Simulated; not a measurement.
**GePH₃ (triplet): correlated methods under varied settings at a displaced geometry (v2)**

Aim: run GePH₃ (triplet) at one geometry under a spread of methods and options, and see what each costs and gives.

Computed with an electronic-structure code, Gaussian basis. Level: the settings change from run to run.

22 further runs of the same task are left out: 5 that didn't finish, 17 set aside as unsound or not needed. Runs told in other sessions of the task aren't counted.

## 1. What is computed

The geometry is a PBE0/def2-TZVP stationary point (not a proven minimum) with its atoms shifted at random (size 0.100 Å). No spin-orbit coupling is included. The filled d shell of Ge may be among the frozen orbitals whatever the setting's name suggests.

5 atoms, charge 0, spin multiplicity 3.

Atoms are counted from 1 here; the program's logs count them from 0.

Bond lengths: Ge1–P2 2.298 Å, Ge1–H3 1.533 Å, Ge1–H4 1.494 Å, P2–H5 1.391 Å. Angles: P2–Ge1–H3 112.2°, P2–Ge1–H4 113.2°, H3–Ge1–H4 107.5°, Ge1–P2–H5 103.3°.

## 2. NEVPT2(4,4)/cc-pVDZ

in.yaml reads:

```yaml
crystal:
  periodic: [false, false, false]
  atoms:
    - {symbol: Ge, position_ang: [-0.002253, -0.000525, 0.681057]}
    - {symbol: P, position_ang: [0.005283, 0.007850, -1.616527]}
    - {symbol: H, position_ang: [0.629902, -1.272210, 1.258122]}
    - {symbol: H, position_ang: [0.712996, 1.167799, 1.276335]}
    - {symbol: H, position_ang: [-1.342853, -0.098986, -1.941211]}
basis:
  gaussian: {orbitals: cc-pVDZ}
magnetization: {spin_polarized: false, initial_magnetization: 2}
correlation: {method: sc_nevpt2, electrons: outside_noble_gas, active_space: {window: {electrons: 4, orbitals: 4}, states: [{multiplicity: 3, weights: [1, 0.5, 1, 1]}, {multiplicity: 5, weights: [1]}], root: 3}}
scf: {lower_state_search: full}
```

Run with:

```bash
dft run in.yaml --threads 1 --pin off --events-out ev --progress --plain --max-ram 2393MiB
```

Standard output:

```text
Functional definition: HF
  name "HF"
  cite "Fock, Z. Phys. 61, 126 (1930) doi:10.1007/BF01340294"
  parent pbe
  exchange = exact_x
  correlation = 0
1187 factors; integrals over basis functions are off by at most 2.2e-7 eV
mean field evaluation 1: about -65789.7355 eV, gradient 9.9e0 eV
mean field evaluation 2: about -65789.7566 eV, gradient 9.9e0 eV
mean field evaluation 4: about -65790.6597 eV, gradient 8.6e-1 eV
mean field evaluation 8: about -65790.6685 eV, gradient 2.7e-1 eV
mean field evaluation 16: about -65732.5884 eV, gradient 9.8e1 eV
mean field evaluation 32: about -65790.6678 eV, gradient 3.7e-1 eV
mean field evaluation 64: about -65781.2531 eV, gradient 2.7e1 eV
mean field -65790.66990396 eV, -2417.7625244527 hartree, gradient 5.9e-6 eV, S^2 2.000000; 5 other end points of the search recorded, 0 dependent functions left out
reference -65790.66990396 eV, -2417.7625244527 hartree; 26, 24 occupied and 34, 36 virtual orbitals, 1187 factors
state -65790.57328726 eV, -2417.7589738546 hartree
state -65787.93481923 eV, -2417.6620119430 hartree
state -65786.58260976 eV, -2417.6123191612 hartree
state -65785.67794401 eV, -2417.5790733081 hartree
state -65790.57328726 eV, -2417.7589738546 hartree; corrected -65795.84539016 eV, -2417.9527200626 hartree
state -65787.93481923 eV, -2417.6620119430 hartree; corrected -65793.57609761 eV, -2417.8693250996 hartree
state -65786.58260976 eV, -2417.6123191612 hartree; corrected -65792.05927214 eV, -2417.8135827917 hartree
state -65785.67794401 eV, -2417.5790733081 hartree; corrected -65791.16209921 eV, -2417.7806122946 hartree
state -65784.91594851 eV, -2417.5510704903 hartree
state -65784.91594851 eV, -2417.5510704903 hartree; corrected -65789.85595137 eV, -2417.7326122469 hartree
Total energy: -65791.16209921 eV, -2417.7806122946 hartree
```

It took 7 s on 1 thread of Arm Neoverse V1, shared host.

From the report: 36 determinants; active occupations (of the averaged states) 1.40, 1.11, 1.02, 0.46.

## 3. CCSD on ROHF/cc-pVDZ

in.yaml: that of step 2 with these lines changed.

```diff
@@ -11,3 +11,2 @@
 magnetization: {spin_polarized: false, initial_magnetization: 2}
-correlation: {method: sc_nevpt2, electrons: outside_noble_gas, active_space: {window: {electrons: 4, orbitals: 4}, states: [{multiplicity: 3, weights: [1, 0.5, 1, 1]}, {multiplicity: 5, weights: [1]}], root: 3}}
-scf: {lower_state_search: full}
+correlation: {method: ccsd, electrons: outside_noble_gas}
```

Launched as before.

Standard output (excerpt; [...] marks lines left out):

```text
Functional definition: HF
  name "HF"
  cite "Fock, Z. Phys. 61, 126 (1930) doi:10.1007/BF01340294"
  parent pbe
[...]
651 factors; integrals over basis functions are off by at most 8.5e-4 eV
[...]
mean field -65790.66976885 eV, -2417.7625194875 hartree, gradient 3.7e-6 eV, S^2 2.000000; 1 other end points of the search recorded, 0 dependent functions left out
determinant -65790.66976885 eV, -2417.7625194875 hartree, with singles and doubles -65796.81105069 eV, -2417.9882074327 hartree
determinant -65788.51575356 eV, -2417.6833608856 hartree, with singles and doubles -65794.62536636 eV, -2417.9078850147 hartree
19 core orbitals not correlated: weight in the atoms' cores, before any rotation towards them, 0.999 or more for the frozen orbitals, at most 0.000 for the correlated occupied ones
reference -65790.66976885 eV, -2417.7625194875 hartree; 7, 5 occupied and 34, 36 virtual orbitals, 651 factors
second order -4.96883830 eV of doubles, -0.09243893 eV of singles
cycle   1  -6.14141063 eV  change   -1.3e-4 eV  update   8.2e-4
[...]
cycle   8  -6.14160849 eV  change    8.0e-6 eV  update   5.4e-6
Total energy: -65796.81137734 eV, -2417.9882194366 hartree
```

It took 3.4 s on 1 thread of Arm Neoverse V1, shared host.

From the report: correlation -6.1416 eV; T1 0.022; largest double amplitude 0.03.

## 4. HF (UHF)/cc-pVDZ

in.yaml: that of step 3 with these lines changed.

```diff
@@ -9,4 +9,7 @@
 basis:
-  gaussian: {orbitals: cc-pVDZ}
-magnetization: {spin_polarized: false, initial_magnetization: 2}
-correlation: {method: ccsd, electrons: outside_noble_gas}
+  gaussian: {orbitals: cc-pVDZ, fitting: {mean_field: def2-universal-jkfit}}
+magnetization: {spin_polarized: true, initial_magnetization: 2}
+hamiltonian: {xc: hf}
+accuracy: high
+scf: {lower_state_search: full}
+output: {orbitals: {seedname: orbitals}}
```

Launched as before.

Standard output:

```text
Functional definition: HF
  name "HF"
  cite "Fock, Z. Phys. 61, 126 (1930) doi:10.1007/BF01340294"
  parent pbe
  exchange = exact_x
  correlation = 0
448 factors; integrals over basis functions are off by at most 3.8e-1 eV
mean field evaluation 1: about -65789.7746 eV, gradient 8.2e0 eV
mean field evaluation 2: about -65790.6370 eV, gradient 3.0e0 eV
mean field evaluation 4: about -65790.8190 eV, gradient 4.2e-1 eV
mean field evaluation 8: about -65790.8254 eV, gradient 2.0e-8 eV
mean field evaluation 16: about -65739.6094 eV, gradient 1.1e2 eV
mean field evaluation 32: about -65787.7661 eV, gradient 6.2e0 eV
mean field evaluation 64: about -65790.8254 eV, gradient 6.4e-7 eV
mean field evaluation 96: about -65790.7226 eV, gradient 1.5e0 eV
mean field -65790.82543424 eV, -2417.7682400850 hartree, gradient 2.0e-8 eV, S^2 2.019368; 7 other end points of the search recorded, 0 dependent functions left out
reference -65790.82543424 eV, -2417.7682400850 hartree; 26, 24 occupied and 34, 36 virtual orbitals, 448 factors
Total energy: -65790.82543424 eV, -2417.7682400850 hartree
```

Wall time 3.7 s (1 thread of Arm Neoverse V1, shared host).

From the report: ⟨S²⟩ of the determinant 2.019 (pure triplet: 2.00).

## 5. CCSD(T)/cc-pVDZ

in.yaml reads:

```yaml
crystal:
  periodic: [false, false, false]
  atoms:
    - {symbol: Ge, position_ang: [-0.002253, -0.000525, 0.681057]}
    - {symbol: P, position_ang: [0.005283, 0.007850, -1.616527]}
    - {symbol: H, position_ang: [0.629902, -1.272210, 1.258122]}
    - {symbol: H, position_ang: [0.712996, 1.167799, 1.276335]}
    - {symbol: H, position_ang: [-1.342853, -0.098986, -1.941211]}
basis:
  gaussian: {orbitals: cc-pVDZ}
magnetization: {spin_polarized: false, initial_magnetization: 2}
hamiltonian: {xc: {name: B3LYP}}
correlation: {method: ccsd_t, electrons: outside_noble_gas}
```

Launched as before.

Standard output (excerpt; [...] marks lines left out):

```text
Functional definition: B3LYP
  name "B3LYP"
  cite "Stephens, Devlin, Chabalowski & Frisch, J. Phys. Chem. 98, 11623 (1994) doi:10.1021/j100096a001"
  cite "Becke, Phys. Rev. A 38, 3098 (1988) doi:10.1103/PhysRevA.38.3098"
  cite "Lee, Yang & Parr, Phys. Rev. B 37, 785 (1988) doi:10.1103/PhysRevB.37.785"
  cite "Vosko, Wilk & Nusair, Can. J. Phys. 58, 1200 (1980) doi:10.1139/p80-159"
[...]
651 factors; integrals over basis functions are off by at most 8.5e-4 eV
[...]
mean field -65854.60760220 eV, -2420.1121915246 hartree, gradient 1.8e-6 eV, S^2 2.000000; 0 other end points of the search recorded, 0 dependent functions left out
19 core orbitals not correlated: weight in the atoms' cores, before any rotation towards them, 0.999 or more for the frozen orbitals, at most 0.000 for the correlated occupied ones
reference -65790.10241258 eV, -2417.7416695294 hartree; 7, 5 occupied and 34, 36 virtual orbitals, 651 factors
second order -5.25462547 eV of doubles, -0.33566481 eV of singles
cycle   1  -6.22401242 eV  change   -6.4e-1 eV  update   6.4e-2
[...]
cycle  11  -6.47648150 eV  change   -1.1e-6 eV  update   1.3e-5
perturbative correction -0.18279921 eV, -0.0067177469 hartree
Total energy: -65796.76169329 eV, -2417.9863935816 hartree
```

Run time: 4.2 s. Hardware: 1 thread of Arm Neoverse V1, shared host.

From the report: correlation -6.6593 eV; T1 0.023; largest double amplitude 0.03. The orbitals are Kohn-Sham ones, so correlation energy and T1 don't compare with those on Hartree-Fock orbitals.

## 6. CCSD(T) on UHF/cc-pVDZ

in.yaml: that of step 5 with these lines changed.

```diff
@@ -10,4 +10,4 @@
   gaussian: {orbitals: cc-pVDZ}
-magnetization: {spin_polarized: false, initial_magnetization: 2}
-hamiltonian: {xc: {name: B3LYP}}
+magnetization: {spin_polarized: true, initial_magnetization: 2}
 correlation: {method: ccsd_t, electrons: outside_noble_gas}
+scf: {lower_state_search: off}
```

The command is unchanged.

Standard output (excerpt; [...] marks lines left out):

```text
Functional definition: HF
  name "HF"
  cite "Fock, Z. Phys. 61, 126 (1930) doi:10.1007/BF01340294"
  parent pbe
[...]
651 factors; integrals over basis functions are off by at most 8.5e-4 eV
[...]
mean field -65790.82660432 eV, -2417.7682830846 hartree, gradient 4.0e-6 eV, S^2 2.019371; 0 other end points of the search recorded, 0 dependent functions left out
19 core orbitals not correlated: weight in the atoms' cores, before any rotation towards them, 0.999 or more for the frozen orbitals, at most 0.000 for the correlated occupied ones
reference -65790.82660432 eV, -2417.7682830846 hartree; 7, 5 occupied and 34, 36 virtual orbitals, 651 factors
second order -4.89192718 eV of doubles, -0.00000000 eV of singles
cycle   1  -5.68068868 eV  change   -7.9e-1 eV  update   7.1e-2
[...]
cycle  12  -5.99157428 eV  change   -2.8e-6 eV  update   1.3e-5
perturbative correction -0.16356909 eV, -0.0060110534 hartree
Total energy: -65796.98174769 eV, -2417.9944804317 hartree
Checks for a lower state left out: stability, starts, cluster_reference, orbital_swaps, neighbouring_geometries, increment
```

Wall time 1.7 s (1 thread of Arm Neoverse V1, shared host).

From the report: ⟨S²⟩ of the determinant 2.019 (pure triplet: 2.00); correlation -6.1551 eV; T1 0.017; largest double amplitude 0.03.

## 7. BCCD(T) on UHF/cc-pVDZ

in.yaml: that of step 6 with these lines changed.

```diff
@@ -11,3 +11,4 @@
 magnetization: {spin_polarized: true, initial_magnetization: 2}
-correlation: {method: ccsd_t, electrons: outside_noble_gas}
-scf: {lower_state_search: off}
+correlation: {method: bccd_t, electrons: outside_noble_gas, diis_vectors: 4}
+accuracy: high
+output: {forces: true}
```

The command is unchanged.

Standard output (excerpt; [...] marks lines left out):

```text
Functional definition: HF
  name "HF"
  cite "Fock, Z. Phys. 61, 126 (1930) doi:10.1007/BF01340294"
  parent pbe
[...]
1297 factors; integrals over basis functions are off by at most 4.4e-9 eV
[...]
mean field -65790.82674004 eV, -2417.7682880726 hartree, gradient 3.3e-8 eV, S^2 2.019371; 1 other end points of the search recorded, 0 dependent functions left out
determinant -65790.82674004 eV, -2417.7682880726 hartree, with singles and doubles -65796.81808901 eV, -2417.9884660859 hartree
determinant -65788.66811142 eV, -2417.6889599337 hartree, with singles and doubles -65794.63458234 eV, -2417.9082236957 hartree
19 core orbitals not correlated: weight in the atoms' cores, before any rotation towards them, 0.999 or more for the frozen orbitals, at most 0.000 for the correlated occupied ones
reference -65790.82674004 eV, -2417.7682880726 hartree; 7, 5 occupied and 34, 36 virtual orbitals, 1297 factors
second order -4.89196504 eV of doubles, -0.00000000 eV of singles
cycle   1  -5.98546557 eV  change    5.9e-3 eV  update   4.1e-3
[...]
cycle  26  -5.98462147 eV  change  -4.9e-11 eV  update  6.5e-10
perturbative correction -0.17178017 eV, -0.0063128047 hartree
[...]
Total energy: -65796.98314168 eV, -2417.9945316598 hartree
Atom 0 at    -0.002253    -0.000525     0.681057 Å, force    -1.150112    -0.599483     0.254198 eV/Å
Atom 1 at     0.005283     0.007850    -1.616527 Å, force     1.386581     0.079643    -0.699930 eV/Å
Atom 2 at     0.629902    -1.272210     1.258122 Å, force     0.226809    -0.323598     0.017712 eV/Å
Atom 3 at     0.712996     1.167799     1.276335 Å, force     0.579104     0.893585     0.287526 eV/Å
Atom 4 at    -1.342853    -0.098986    -1.941211 Å, force    -1.042381    -0.050146     0.140494 eV/Å
Dipole moment:    -0.125468     0.008002     0.010747 e Å
```

It took 23 s on 1 thread of Arm Neoverse V1, shared host; peak memory 0.42 GiB.

From the report: ⟨S²⟩ of the determinant 2.019 (pure triplet: 2.00); correlation -6.1564 eV; largest double amplitude 0.03.

## 8. CCSD/6-31G

in.yaml: that of step 7 with these lines changed.

```diff
@@ -9,6 +9,6 @@
 basis:
-  gaussian: {orbitals: cc-pVDZ}
-magnetization: {spin_polarized: true, initial_magnetization: 2}
-correlation: {method: bccd_t, electrons: outside_noble_gas, diis_vectors: 4}
-accuracy: high
-output: {forces: true}
+  gaussian: {orbitals: 6-31G}
+magnetization: {spin_polarized: false, initial_magnetization: 2}
+hamiltonian: {xc: {name: PBE0}}
+correlation: {method: ccsd, electrons: valence, diis_vectors: 4}
+scf: {lower_state_search: light}
```

The command is unchanged.

Standard output (excerpt; [...] marks lines left out):

```text
Functional definition: PBE0
  name "PBE0"
  cite "Adamo & Barone, J. Chem. Phys. 110, 6158 (1999) doi:10.1063/1.478522"
  cite "Perdew, Burke & Ernzerhof, Phys. Rev. Lett. 77, 3865 (1996) doi:10.1103/PhysRevLett.77.3865"
  parent pbe
[...]
486 factors; integrals over basis functions are off by at most 4.4e-4 eV
[...]
mean field -65832.08014005 eV, -2419.2843225601 hartree, gradient 3.8e-6 eV, S^2 2.000000; 0 other end points of the search recorded, 0 dependent functions left out
14 core orbitals not correlated: weight in the atoms' cores, before any rotation towards them, 1.000 or more for the frozen orbitals, at most 0.000 for the correlated occupied ones
reference -65780.30240301 eV, -2417.3815258201 hartree; 12, 10 occupied and 22, 24 virtual orbitals, 486 factors
second order -6.83314702 eV of doubles, -0.24540463 eV of singles
cycle   1  -6.99408118 eV  change    7.6e-2 eV  update   6.6e-2
[...]
cycle  11  -7.30935958 eV  change    2.8e-6 eV  update   8.3e-6
Total energy: -65787.61176259 eV, -2417.6501398302 hartree
```

Wall time 2.8 s (1 thread of Arm Neoverse V1, shared host).

From the report: correlation -7.3094 eV; T1 0.015; largest double amplitude 0.04. The orbitals are Kohn-Sham ones, so correlation energy and T1 don't compare with those on Hartree-Fock orbitals.

## 9. BCCD on ROHF/cc-pVDZ

in.yaml: that of step 8 with these lines changed.

```diff
@@ -9,6 +9,6 @@
 basis:
-  gaussian: {orbitals: 6-31G}
+  gaussian: {orbitals: cc-pVDZ, fitting: {mean_field: def2-universal-jkfit}}
 magnetization: {spin_polarized: false, initial_magnetization: 2}
-hamiltonian: {xc: {name: PBE0}}
-correlation: {method: ccsd, electrons: valence, diis_vectors: 4}
-scf: {lower_state_search: light}
+correlation: {method: bccd, electrons: outside_noble_gas}
+scf: {lower_state_search: full}
+output: {forces: true}
```

The command is unchanged.

Standard output (excerpt; [...] marks lines left out):

```text
Functional definition: HF
  name "HF"
  cite "Fock, Z. Phys. 61, 126 (1930) doi:10.1007/BF01340294"
  parent pbe
[...]
448 factors; integrals over basis functions are off by at most 3.8e-1 eV
[...]
mean field -65790.66860878 eV, -2417.7624768557 hartree, gradient 2.0e-6 eV, S^2 2.000000; 6 other end points of the search recorded, 0 dependent functions left out
determinant -65790.66860878 eV, -2417.7624768557 hartree, with singles and doubles -65796.80774290 eV, -2417.9880858736 hartree
determinant -65788.51472099 eV, -2417.6833229394 hartree, with singles and doubles -65794.62216613 eV, -2417.9077674086 hartree
19 core orbitals not correlated: weight in the atoms' cores, before any rotation towards them, 0.999 or more for the frozen orbitals, at most 0.000 for the correlated occupied ones
reference -65790.66860878 eV, -2417.7624768557 hartree; 7, 5 occupied and 34, 36 virtual orbitals, 448 factors
second order -4.96119803 eV of doubles, -0.09243726 eV of singles
cycle   1  -6.13797877 eV  change    1.2e-3 eV  update   5.2e-3
[...]
cycle  13  -6.13594205 eV  change    9.8e-9 eV  update   4.7e-7
[...]
Total energy: -65796.80455083 eV, -2417.9879685671 hartree
Atom 0 at    -0.002253    -0.000525     0.681057 Å, force    -1.113441    -0.604695     0.266914 eV/Å
Atom 1 at     0.005283     0.007850    -1.616527 Å, force     1.346870     0.078737    -0.700866 eV/Å
Atom 2 at     0.629902    -1.272210     1.258122 Å, force     0.208284    -0.301157     0.005903 eV/Å
Atom 3 at     0.712996     1.167799     1.276335 Å, force     0.561412     0.875407     0.275164 eV/Å
Atom 4 at    -1.342853    -0.098986    -1.941211 Å, force    -1.003125    -0.048291     0.152884 eV/Å
Dipole moment:    -0.129265     0.008082     0.019652 e Å
```

It took 7.5 s on 1 thread of Arm Neoverse V1, shared host.

From the report: correlation -6.1359 eV; largest double amplitude 0.03.

## 10. CCSD(T) on UHF/6-31G*

in.yaml reads:

```yaml
crystal:
  periodic: [false, false, false]
  atoms:
    - {symbol: Ge, position_ang: [-0.002253, -0.000525, 0.681057]}
    - {symbol: P, position_ang: [0.005283, 0.007850, -1.616527]}
    - {symbol: H, position_ang: [0.629902, -1.272210, 1.258122]}
    - {symbol: H, position_ang: [0.712996, 1.167799, 1.276335]}
    - {symbol: H, position_ang: [-1.342853, -0.098986, -1.941211]}
basis:
  gaussian: {orbitals: "6-31G*"}
magnetization: {spin_polarized: true, initial_magnetization: 2}
correlation: {method: ccsd_t, electrons: outside_noble_gas}
```

Launched as before.

Standard output (excerpt; [...] marks lines left out):

```text
Functional definition: HF
  name "HF"
  cite "Fock, Z. Phys. 61, 126 (1930) doi:10.1007/BF01340294"
  parent pbe
[...]
571 factors; integrals over basis functions are off by at most 9.0e-4 eV
[...]
mean field -65783.23756241 eV, -2417.4893909385 hartree, gradient 3.0e-6 eV, S^2 2.018435; 1 other end points of the search recorded, 0 dependent functions left out
determinant -65783.23756241 eV, -2417.4893909385 hartree, with singles and doubles -65788.35288509 eV, -2417.6773755799 hartree
determinant -65781.06631579 eV, -2417.4095990970 hartree, with singles and doubles -65786.13044474 eV, -2417.5957024034 hartree
19 core orbitals not correlated: weight in the atoms' cores, before any rotation towards them, 1.000 or more for the frozen orbitals, at most 0.000 for the correlated occupied ones
reference -65783.23756241 eV, -2417.4893909385 hartree; 7, 5 occupied and 34, 36 virtual orbitals, 571 factors
second order -4.11149940 eV of doubles, -0.00000000 eV of singles
cycle   1  -5.11556488 eV  change   -8.5e-2 eV  update   1.6e-2
[...]
cycle  10  -5.12819354 eV  change    6.8e-7 eV  update   8.1e-6
perturbative correction -0.14853428 eV, -0.0054585340 hartree
Total energy: -65788.51429023 eV, -2417.6833071093 hartree
```

Wall time 3 s (1 thread of Arm Neoverse V1, shared host).

From the report: ⟨S²⟩ of the determinant 2.018 (pure triplet: 2.00); correlation -5.2767 eV; T1 0.019; largest double amplitude 0.03.

## 11. The runs in one table

Where basis and cores are those of an earlier UCCSDT(Q)/cc-pVDZ run (-65797.0237 eV), and the records show the same count of frozen orbitals and kind of state, the miss against it is given; a blank cell means that this couldn't be shown.

| level | correlated | functions | energy (eV) | from UCCSDT(Q) (meV) | time |
| --- | --- | --- | --- | --- | --- |
| NEVPT2(4,4)/cc-pVDZ (excited root 3 of an average) | outside noble gas | 60 | -65791.1621 |  | 7 s |
| CCSD on ROHF/cc-pVDZ | outside noble gas | 60 | -65796.8114 | 212.4 | 3.4 s |
| HF (UHF)/cc-pVDZ |  | 60 | -65790.8254 | 6198.3 | 3.7 s |
| CCSD(T)/cc-pVDZ (on B3LYP orbitals) | outside noble gas | 60 | -65796.7617 | 262.0 | 4.2 s |
| CCSD(T) on UHF/cc-pVDZ | outside noble gas | 60 | -65796.9817 | 42.0 | 1.7 s |
| BCCD(T) on UHF/cc-pVDZ | outside noble gas | 60 | -65796.9831 | 40.6 | 23 s |
| CCSD/6-31G (on PBE0 orbitals) | valence | 48 | -65787.6118 |  | 2.8 s |
| BCCD on ROHF/cc-pVDZ | outside noble gas | 60 | -65796.8046 | 219.2 | 7.5 s |
| CCSD(T) on UHF/6-31G* | outside noble gas | 60 | -65788.5143 |  | 3 s |

## 12. Results

```
quantity                          value
    runs                              9
quickest  CCSD(T) on UHF/cc-pVDZ, 1.7 s
 slowest   BCCD(T) on UHF/cc-pVDZ, 23 s
```

**Reading.** Total energies in different bases, with other cores or another treatment of relativity can't be set against each other. «valence» and «outside noble gas» are the program's key words; the logs give how many orbitals each freezes, and for Ga to Kr the 3d shell needn't follow the word's plain sense. BCCD(T) on UHF/cc-pVDZ took 13 times as long as CCSD(T) on UHF/cc-pVDZ; the jobs differ in more than the method. Among the correlated runs with a miss given, it spans +41 to +262 meV. Hartree-Fock, CASSCF and CASCI lack dynamic correlation by design. Cores frozen from Kohn-Sham orbitals shift the total energy.
